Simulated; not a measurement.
# Al2Cu: an energy map of one atom, part 2 of 2

This session takes Al2Cu and sets out to map the energy of atom 3 (Cu) over a plane.

DFT PBEsol, scalar-relativistic, plane waves, PAW. The steps go on from the part before.

**8. p = -0.150, q = -0.300**

input.yaml reads:

```yaml
crystal:
  lattice:
    - [-2.0246315468, 2.0246315468, 2.8630136658]
    - [2.0246315468, -2.0246315468, 2.8630136658]
    - [2.0246315468, 2.0246315468, -2.8630136658]
  atoms:
    - { symbol: Al, position: [0.75, 0.25, 0.5] }
    - { symbol: Al, position: [0.25, 0.75, 0.5] }
    - { symbol: Cu, position: [0.4476076549, 0.4105638777, -0.0370437772] }
basis:
  ecutwfc: 420
kpoints:
  mp_grid: { grid: [16, 16, 16] }
hamiltonian:
  xc: pbesol
scf:
  occupations: { method: gaussian, width: 0.15 }
output:
  forces: true
  stress: true
  eigenvalues: true
```

Started as:

```
dft run input.yaml --threads 2 --pin off --max-ram 5120MiB --backend cpu --events-out ev --progress --plain --runs-dir out
```

The program printed:

```text
Warning: RAYON_NUM_THREADS=2 ignored (pool sized by the plan → 2); use --threads N
Engine: dft, aarch64-unknown-linux-gnu
Pseudopotentials: kind: paw
Pseudopotential: Al, paw, valence charge 3, recommended cutoff 420 eV (normal), Al.paw
Pseudopotential: Cu, paw, valence charge 19, recommended cutoff 420 eV (normal), Cu.paw
Functional definition: PBEsol
  exchange = pbesol_x
  correlation = pbesol_c
Crystal: 3 atoms, lattice volume = 46.943 Å³
Basis set: ecut = 420 eV, 941 PW (Γ), exchange–correlation on 60×60×60 points (8 copies of the dense FFT grid, shifted against one another)
Bands: 17, of which v1, the nominal top of the filled ones, is band 13 counted from 1 (12 counted from 0)
Symmetry: 2 space group operations
Space group: Cm (ITA 8), of the structure as read, at distance tolerance 3.6e-5 Å
k-points: 1098 of 4096 (time reversal used)
Non-local potential: Al, projectors of the file, l = 0: 2, l = 1: 2, l = 2: 1
Non-local potential: Cu, projectors of the file, l = 0: 3, l = 1: 2, l = 2: 3, l = 3: 1
PAW form: soft (Blöchl's): semilocal exchange-correlation on the pseudo side does not see the compensation charge
PAW frozen core: Al, regenerated for the run's functional, and the local potential with it (the file was generated under x = pbe(κ = 0.804, μ = 0.2195149727645171), c = pbe(β = 0.06672455060314922))
PAW frozen core: Cu, regenerated for the run's functional, and the local potential with it (the file was generated under x = pbe(κ = 0.804, μ = 0.2195149727645171), c = pbe(β = 0.06672455060314922))
PAW one-centre angular grid: Al, 110 points (default); XC on 64 Gauss nodes
PAW one-centre angular grid: Cu, 590 points (default); XC on 64 Gauss nodes
Initial density: superposition of atomic densities (neutral atoms: chi_scale 0, normalization atom), corrected by the library's trained network
Initial wavefunctions: pseudopotential atomic-orbital guess
Functional: x = pbesol(κ = 0.804, μ = 0.12345679012345678), c = pbesol(β = 0.046)
SCF iter   1: F=—  HF=-7637.978819 eV  |F-HF|=—  |Δ(HF+E_count)|=         —  Δρ=9.57e-3  dr2=2.33e-2  ethr=1.77e-3  ⟨swp⟩=5.2  Hψ=94509  notcnv=0
preconditioner: auto → Kerker (q_TF=auto, 2.456 Å⁻¹)  [metal: Δε(μ)=0.002 eV  Ē_g=8.482 eV  σ=0.150 eV  W_gap=0.01  n_scr=14 (ndim 8)  ℏωp=22.3 eV  f_vac=0.000  D(μ)=0.84/eV (n_scr^D=0)]
SCF iter   2: F=—  HF=-7637.974455 eV  |F-HF|=—  |Δ(HF+E_count)|=   4.36e-3  Δρ=1.29e-3  dr2=8.41e-4  ethr=9.34e-5  ⟨swp⟩=2.1  Hψ=35416  notcnv=0
SCF iter   3: F=—  HF=-7637.974253 eV  |F-HF|=—  |Δ(HF+E_count)|=   2.02e-4  Δρ=1.14e-3  dr2=5.65e-4  ethr=3.37e-6  ⟨swp⟩=2.1  Hψ=25052  notcnv=0
SCF iter   4: F=—  HF=-7637.974234 eV  |F-HF|=—  |Δ(HF+E_count)|=   1.92e-5  Δρ=3.45e-4  dr2=8.70e-5  ethr=2.26e-6  ⟨swp⟩=1.0  Hψ=18428  notcnv=0
SCF iter   5: F=—  HF=-7637.974228 eV  |F-HF|=—  |Δ(HF+E_count)|=   5.71e-6  Δρ=7.50e-5  dr2=4.05e-6  ethr=3.48e-7  ⟨swp⟩=1.6  Hψ=22496  notcnv=0
SCF iter   6: F=—  HF=-7637.974228 eV  |F-HF|=—  |Δ(HF+E_count)|=   1.26e-7  Δρ=3.15e-5  dr2=6.21e-7  ethr=1.62e-8  ⟨swp⟩=2.3  Hψ=27796  notcnv=0
SCF iter   7: F=-7637.974228 eV  HF=-7637.974228 eV  |F-HF|=3.45e-8  |Δ(HF+E_count)|=   1.22e-7  Δρ=4.72e-6  dr2=1.58e-8  ethr=4.00e-10  ⟨swp⟩=4.7  Hψ=64742  notcnv=0
SCF 1 converged in 7 iterations: F = -7637.974228 eV  dr2 = 1.58e-8
SCF converged after 7 iterations
Free energy (F): -7637.974228 eV
Harris-Foulkes:  -7637.974228 eV  (|F-HF|=3.45e-8)
Internal energy: -7637.964882 eV  (E = F + TS)
E sigma→0 (E₀):  -7637.969555 eV
Entropy (-TS):   -0.009346 eV (-3.115 meV/atom)
Fermi energy:    9.376019 eV
--- Per-component energies (eV) ---
  E_band       = -493.229567
  E_kinetic    = 347.863852
  E_local      = -5896.406355  (includes V_loc(G=0)·N_el)
  E_nonlocal   = 404.700868
  E_hartree    = 2635.834679
  E_xc         = -169.597703
  E_vxc        = -176.061511  (∫ρ·V_xc dr)
  E_paw        = -2529.456173  (= ΣΔE_a)
  E_vpaw       = -445.005724  (= ΣTr[D̂ρ^β])
  E_aug_tail   = 0.000231  (compensation charges beyond the density's cutoff)
  E_ewald      = -2431.148760
  E_core_change = 0.244480  (= ΣΔE_core)
  E_smearing   = -0.009346  (= −TS)
  E_closure    = -0.000000  (closes the sum)
  Σ components = -7637.974228   (vs F -7637.974228, Δ=0.00e0)
--- Forces (eV/Å), atoms counted from 1 ---
  atom   1  Al    -0.14298380     0.00000000    -1.02443640
  atom   2  Al    -1.33956416     0.00000000    -1.34199702
  atom   3  Cu     1.48254073     0.00000000     2.36641711
  max |Σ_I F_I| component: 1.63e-5 eV/Å
--- Stress (GPa, compression-positive) ---
        6.549715       0.000000       3.557528
        0.000000       4.269524       0.000000
        3.557527       0.000000       2.110669
  P = ⅓ Tr σ = 4.3100 GPa (43.100 kbar)
--- Band table (eV; the first three rows and the last of 1098) ---
  k-point 0: bands = ["-104.3094", "-61.8447", "-61.8182", "-61.7712", "-0.9504", "4.5854", "4.6979", "4.7039", "5.1757", "5.2417", "11.4999", "11.6277", "12.1556", "12.3925", "12.9463", "13.0103", "14.0277"]
  k-point 1: bands = ["-104.3094", "-61.8447", "-61.8182", "-61.7712", "-0.8798", "4.5918", "4.6838", "4.7112", "5.1665", "5.2436", "10.9519", "11.1352", "11.7680", "12.1834", "13.5166", "13.6777", "14.4435"]
  k-point 2: bands = ["-104.3094", "-61.8447", "-61.8182", "-61.7712", "-0.6685", "4.5867", "4.6606", "4.7421", "5.1327", "5.2547", "10.1421", "10.2769", "11.2231", "11.4527", "13.5909", "14.6825", "14.8190"]
  k-point 1097: bands = ["-104.3094", "-61.8448", "-61.8182", "-61.7714", "2.9246", "3.6678", "4.0487", "5.1421", "5.1632", "5.3342", "5.5902", "7.3894", "7.4208", "9.7440", "10.8024", "18.4729", "19.7527"]
```

It took 29 s on 2 threads of Arm Neoverse V2, shared host; peak memory 1.1 GiB.

**9. Point p = -0.150, q = 0.000**

Changes to input.yaml since step 8:

```diff
@@ -8,3 +8,3 @@
     - { symbol: Al, position: [0.25, 0.75, 0.5] }
-    - { symbol: Cu, position: [0.4476076549, 0.4105638777, -0.0370437772] }
+    - { symbol: Cu, position: [0.5, 0.4629562228, -0.0370437772] }
 basis:
```

Started as:

```
dft run input.yaml --threads 2 --pin off --max-ram 5120MiB --backend cpu --events-out ev --progress --plain --runs-dir out
```

The program printed:

```text
[... 33 lines left out ...]
SCF 1 converged in 7 iterations: F = -7638.333992 eV  dr2 = 1.17e-8
SCF converged after 7 iterations
Free energy (F): -7638.333992 eV
Harris-Foulkes:  -7638.333992 eV  (|F-HF|=2.68e-8)
Internal energy: -7638.324629 eV  (E = F + TS)
E sigma→0 (E₀):  -7638.329310 eV
Entropy (-TS):   -0.009363 eV (-3.121 meV/atom)
Fermi energy:    9.365662 eV
--- Per-component energies (eV) ---
  E_band       = -491.508245
  E_kinetic    = 347.101691
  E_local      = -5884.532986  (includes V_loc(G=0)·N_el)
  E_nonlocal   = 403.884817
  E_hartree    = 2631.061853
  E_xc         = -169.389994
  E_vxc        = -175.813560  (∫ρ·V_xc dr)
  E_paw        = -2529.009246  (= ΣΔE_a)
  E_vpaw       = -444.280382  (= ΣTr[D̂ρ^β])
  E_aug_tail   = 0.000232  (compensation charges beyond the density's cutoff)
  E_ewald      = -2437.685476
  E_core_change = 0.244480  (= ΣΔE_core)
  E_smearing   = -0.009363  (= −TS)
  E_closure    = 0.000000  (closes the sum)
  Σ components = -7638.333992   (vs F -7638.333992, Δ=0.00e0)
--- Forces (eV/Å), atoms counted from 1 ---
  atom   1  Al    -0.58575653     0.00000000     0.14132879
  atom   2  Al    -0.58575653     0.00000000    -0.14132879
  atom   3  Cu     1.17151607     0.00000000     0.00000000
  max |Σ_I F_I| component: 3.01e-6 eV/Å
--- Stress (GPa, compression-positive) ---
        1.602289       0.000000       0.000000
        0.000000      -0.163852       0.000000
        0.000000       0.000000       1.187807
  P = ⅓ Tr σ = 0.8754 GPa (8.754 kbar)
--- Band table (eV; the first three rows and the last of 621) ---
  k-point 0: bands = ["-104.2274", "-61.7307", "-61.7306", "-61.7179", "-0.9482", "4.7344", "4.7555", "4.7580", "5.3175", "5.3267", "11.9495", "11.9800", "12.2425", "12.3573", "12.5925", "12.6380", "13.8085"]
  k-point 1: bands = ["-104.2274", "-61.7307", "-61.7306", "-61.7179", "-0.8776", "4.7199", "4.7591", "4.7687", "5.3105", "5.3271", "11.2190", "11.2212", "11.9573", "11.9863", "13.4645", "13.4685", "14.2910"]
  k-point 2: bands = ["-104.2273", "-61.7307", "-61.7306", "-61.7179", "-0.6664", "4.6605", "4.7897", "4.8013", "5.2728", "5.3439", "10.3193", "10.3249", "11.2365", "11.3826", "13.6716", "14.6492", "14.6548"]
  k-point 620: bands = ["-104.2273", "-61.7309", "-61.7306", "-61.7179", "3.1802", "3.4497", "4.1808", "5.2471", "5.2672", "5.4902", "5.5531", "7.3587", "7.3959", "9.7822", "10.8566", "18.4009", "20.0557"]
```

Run time: 23 s. Hardware: 2 threads of Arm Neoverse V2, shared host; peak memory 0.75 GiB.

**10. p = 0.000, q = -0.150**

Changes to input.yaml since step 9:

```diff
@@ -8,3 +8,3 @@
     - { symbol: Al, position: [0.25, 0.75, 0.5] }
-    - { symbol: Cu, position: [0.5, 0.4629562228, -0.0370437772] }
+    - { symbol: Cu, position: [0.4738038275, 0.4738038275, 0.0] }
 basis:
```

Started as:

```
dft run input.yaml --threads 2 --pin off --max-ram 5120MiB --backend cpu --events-out ev --progress --plain --runs-dir out
```

The program printed:

```text
Warning: RAYON_NUM_THREADS=2 ignored (pool sized by the plan → 2); use --threads N
[... 7 set-up lines as earlier in the session ...]
Crystal: 3 atoms, lattice volume = 46.943 Å³
Basis set: ecut = 420 eV, 941 PW (Γ), exchange–correlation on 60×60×60 points (8 copies of the dense FFT grid, shifted against one another)
Bands: 17, of which v1, the nominal top of the filled ones, is band 13 counted from 1 (12 counted from 0)
Symmetry: 8 space group operations
Space group: I4mm (ITA 107), of the structure as read, at distance tolerance 3.6e-5 Å
k-points: 349 of 4096 (time reversal used)
[... 10 set-up lines as earlier in the session ...]
SCF iter   1: F=—  HF=-7638.339131 eV  |F-HF|=—  |Δ(HF+E_count)|=         —  Δρ=8.63e-3  dr2=1.91e-2  ethr=1.77e-3  ⟨swp⟩=5.2  Hψ=29637  notcnv=0
preconditioner: auto → Kerker (q_TF=auto, 2.456 Å⁻¹)  [metal: Δε(μ)=0.011 eV  Ē_g=8.437 eV  σ=0.150 eV  W_gap=0.04  n_scr=14 (ndim 8)  ℏωp=22.3 eV  f_vac=0.001  D(μ)=0.84/eV (n_scr^D=0)]
SCF iter   2: F=—  HF=-7638.335598 eV  |F-HF|=—  |Δ(HF+E_count)|=   3.53e-3  Δρ=1.25e-3  dr2=8.02e-4  ethr=7.65e-5  ⟨swp⟩=2.1  Hψ=11210  notcnv=0
SCF iter   3: F=—  HF=-7638.335488 eV  |F-HF|=—  |Δ(HF+E_count)|=   1.09e-4  Δρ=1.07e-3  dr2=5.32e-4  ethr=3.21e-6  ⟨swp⟩=2.1  Hψ=7930  notcnv=0
SCF iter   4: F=—  HF=-7638.335519 eV  |F-HF|=—  |Δ(HF+E_count)|=   3.08e-5  Δρ=3.60e-4  dr2=9.15e-5  ethr=2.13e-6  ⟨swp⟩=1.0  Hψ=5848  notcnv=0
SCF iter   5: F=—  HF=-7638.335521 eV  |F-HF|=—  |Δ(HF+E_count)|=   1.76e-6  Δρ=7.04e-5  dr2=3.70e-6  ethr=3.66e-7  ⟨swp⟩=1.2  Hψ=6161  notcnv=0
SCF iter   6: F=—  HF=-7638.335521 eV  |F-HF|=—  |Δ(HF+E_count)|=   2.01e-7  Δρ=3.16e-5  dr2=5.96e-7  ethr=1.48e-8  ⟨swp⟩=2.4  Hψ=8811  notcnv=0
SCF iter   7: F=-7638.335521 eV  HF=-7638.335521 eV  |F-HF|=2.60e-8  |Δ(HF+E_count)|=   1.41e-7  Δρ=4.25e-6  dr2=1.15e-8  ethr=4.00e-10  ⟨swp⟩=4.7  Hψ=20658  notcnv=0
SCF 1 converged in 7 iterations: F = -7638.335521 eV  dr2 = 1.15e-8
SCF converged after 7 iterations
Free energy (F): -7638.335521 eV
Harris-Foulkes:  -7638.335521 eV  (|F-HF|=2.60e-8)
Internal energy: -7638.326145 eV  (E = F + TS)
E sigma→0 (E₀):  -7638.330833 eV
Entropy (-TS):   -0.009376 eV (-3.125 meV/atom)
Fermi energy:    9.365660 eV
--- Per-component energies (eV) ---
  E_band       = -491.501280
  E_kinetic    = 347.100082
  E_local      = -5884.502734  (includes V_loc(G=0)·N_el)
  E_nonlocal   = 403.879625
  E_hartree    = 2631.050219
  E_xc         = -169.389998
  E_vxc        = -175.813632  (∫ρ·V_xc dr)
  E_paw        = -2529.005276  (= ΣΔE_a)
  E_vpaw       = -444.273428  (= ΣTr[D̂ρ^β])
  E_aug_tail   = 0.000232  (compensation charges beyond the density's cutoff)
  E_ewald      = -2437.702776
  E_core_change = 0.244480  (= ΣΔE_core)
  E_smearing   = -0.009376  (= −TS)
  E_closure    = 0.000000  (closes the sum)
  Σ components = -7638.335521   (vs F -7638.335521, Δ=0.00e0)
--- Forces (eV/Å), atoms counted from 1 ---
  atom   1  Al    -0.00000000     0.00000000    -0.56539085
  atom   2  Al     0.00000000     0.00000000    -0.56539085
  atom   3  Cu    -0.00000000    -0.00000000     1.13078392
  max |Σ_I F_I| component: 2.21e-6 eV/Å
--- Stress (GPa, compression-positive) ---
        1.156526      -0.000000       0.000000
       -0.000000       1.156526      -0.000000
        0.000000      -0.000000       0.286181
  P = ⅓ Tr σ = 0.8664 GPa (8.664 kbar)
--- Band table (eV; the first three rows and the last of 349) ---
  k-point 0: bands = ["-104.2270", "-61.7303", "-61.7303", "-61.7175", "-0.9483", "4.7323", "4.7584", "4.7584", "5.3134", "5.3318", "11.9641", "11.9641", "12.2684", "12.3057", "12.6296", "12.6296", "13.8068"]
  k-point 1: bands = ["-104.2270", "-61.7303", "-61.7303", "-61.7175", "-0.8776", "4.7343", "4.7456", "4.7692", "5.3029", "5.3355", "11.2126", "11.2210", "11.9523", "11.9969", "13.4605", "13.4733", "14.2901"]
  k-point 2: bands = ["-104.2270", "-61.7303", "-61.7303", "-61.7175", "-0.6662", "4.6742", "4.7769", "4.8019", "5.2652", "5.3518", "10.3114", "10.3225", "11.2481", "11.3802", "13.6609", "14.6537", "14.6655"]
  k-point 348: bands = ["-104.2270", "-61.7303", "-61.7303", "-61.7176", "3.0943", "3.5334", "4.1575", "5.2598", "5.2598", "5.4771", "5.6207", "7.3677", "7.3677", "9.7859", "10.8555", "18.4001", "19.9827"]
```

Run time: 9.3 s. Hardware: 2 threads of Arm Neoverse V2, shared host; peak memory 0.55 GiB.

**11. At p = -0.150, q = -0.150**

Changes to input.yaml since step 10:

```diff
@@ -8,3 +8,3 @@
     - { symbol: Al, position: [0.25, 0.75, 0.5] }
-    - { symbol: Cu, position: [0.4738038275, 0.4738038275, 0.0] }
+    - { symbol: Cu, position: [0.4738038275, 0.4367600502, -0.0370437772] }
 basis:
```

Started as:

```
dft run input.yaml --threads 2 --pin off --max-ram 5120MiB --backend cpu --events-out ev --progress --plain --runs-dir out
```

The program printed:

```text
[... 32 lines left out ...]
SCF 1 converged in 7 iterations: F = -7638.243209 eV  dr2 = 1.27e-8
SCF converged after 7 iterations
Free energy (F): -7638.243209 eV
Harris-Foulkes:  -7638.243209 eV  (|F-HF|=3.00e-8)
Internal energy: -7638.233834 eV  (E = F + TS)
E sigma→0 (E₀):  -7638.238522 eV
Entropy (-TS):   -0.009375 eV (-3.125 meV/atom)
Fermi energy:    9.368483 eV
--- Per-component energies (eV) ---
  E_band       = -491.955903
  E_kinetic    = 347.297453
  E_local      = -5887.567258  (includes V_loc(G=0)·N_el)
  E_nonlocal   = 404.089379
  E_hartree    = 2632.277449
  E_xc         = -169.443503
  E_vxc        = -175.877524  (∫ρ·V_xc dr)
  E_paw        = -2529.121252  (= ΣΔE_a)
  E_vpaw       = -444.461604  (= ΣTr[D̂ρ^β])
  E_aug_tail   = 0.000232  (compensation charges beyond the density's cutoff)
  E_ewald      = -2436.010815
  E_core_change = 0.244480  (= ΣΔE_core)
  E_smearing   = -0.009375  (= −TS)
  E_closure    = 0.000000  (closes the sum)
  Σ components = -7638.243209   (vs F -7638.243209, Δ=0.00e0)
--- Forces (eV/Å), atoms counted from 1 ---
  atom   1  Al    -0.33567238     0.00000000    -0.45749389
  atom   2  Al    -0.91392535     0.00000000    -0.74948474
  atom   3  Cu     1.24959673     0.00000000     1.20697709
  max |Σ_I F_I| component: 1.54e-6 eV/Å
--- Stress (GPa, compression-positive) ---
        2.846497       0.000000       1.823914
        0.000000       0.950660       0.000000
        1.823914       0.000000       1.444340
  P = ⅓ Tr σ = 1.7472 GPa (17.472 kbar)
--- Band table (eV; the first three rows and the last of 1098) ---
  k-point 0: bands = ["-104.2488", "-61.7655", "-61.7439", "-61.7362", "-0.9487", "4.6978", "4.7400", "4.7416", "5.2878", "5.2974", "11.7620", "11.9642", "12.0894", "12.5037", "12.6288", "12.7719", "13.8715"]
  k-point 1: bands = ["-104.2487", "-61.7655", "-61.7439", "-61.7362", "-0.8781", "4.6942", "4.7338", "4.7513", "5.2766", "5.3018", "11.1134", "11.2409", "11.8512", "12.0887", "13.4512", "13.5471", "14.3327"]
  k-point 2: bands = ["-104.2487", "-61.7655", "-61.7439", "-61.7362", "-0.6668", "4.6439", "4.7550", "4.7838", "5.2383", "5.3187", "10.2531", "10.3342", "11.2379", "11.3948", "13.6486", "14.6405", "14.7162"]
  k-point 1097: bands = ["-104.2487", "-61.7656", "-61.7439", "-61.7363", "3.0908", "3.5294", "4.1468", "5.2178", "5.2390", "5.4499", "5.5632", "7.3681", "7.4036", "9.7723", "10.8426", "18.4192", "19.9566"]
```

Run time: 30 s. Hardware: 2 threads of Arm Neoverse V2, shared host; peak memory 1.1 GiB.

**12. All points together**

Energy above the undisturbed cell in eV/cell; points alike by symmetry are filled in, and a dash was not computed:

```
 p \ q  -0.300  -0.150  0.000  0.150  0.300
-0.300   0.796   0.471  0.362  0.471  0.796
-0.150   0.446   0.177  0.087  0.177  0.446
 0.000   0.337   0.085  0.000  0.085  0.337
 0.150   0.446   0.177  0.087  0.177  0.446
 0.300   0.796   0.471  0.362  0.471  0.796
```

Pressure in GPa:

```
 p \ q  -0.300  -0.150  0.000  0.150  0.300
-0.300     7.3     4.4    3.5    4.4    7.3
-0.150     4.3     1.7    0.9    1.7    4.3
 0.000     3.3     0.9    0.0    0.9    3.3
 0.150     4.3     1.7    0.9    1.7    4.3
 0.300     7.3     4.4    3.5    4.4    7.3
```

**13. Results**

What follows sums up all 2 parts.

| quantity | value |
| --- | --- |
| highest point | 0.796 eV/cell at (p, q) = (-0.300, -0.300) |
| lowest point away from the origin | 0.085 eV/cell at (0.000, -0.150) |

What this shows: The undisturbed cell is the lowest computed point. Read as harmonic, the points at ±0.150 Å give force constants of 7.70 eV/Å² along p and 7.56 eV/Å² along q, so the site is nearly isotropic in this plane.
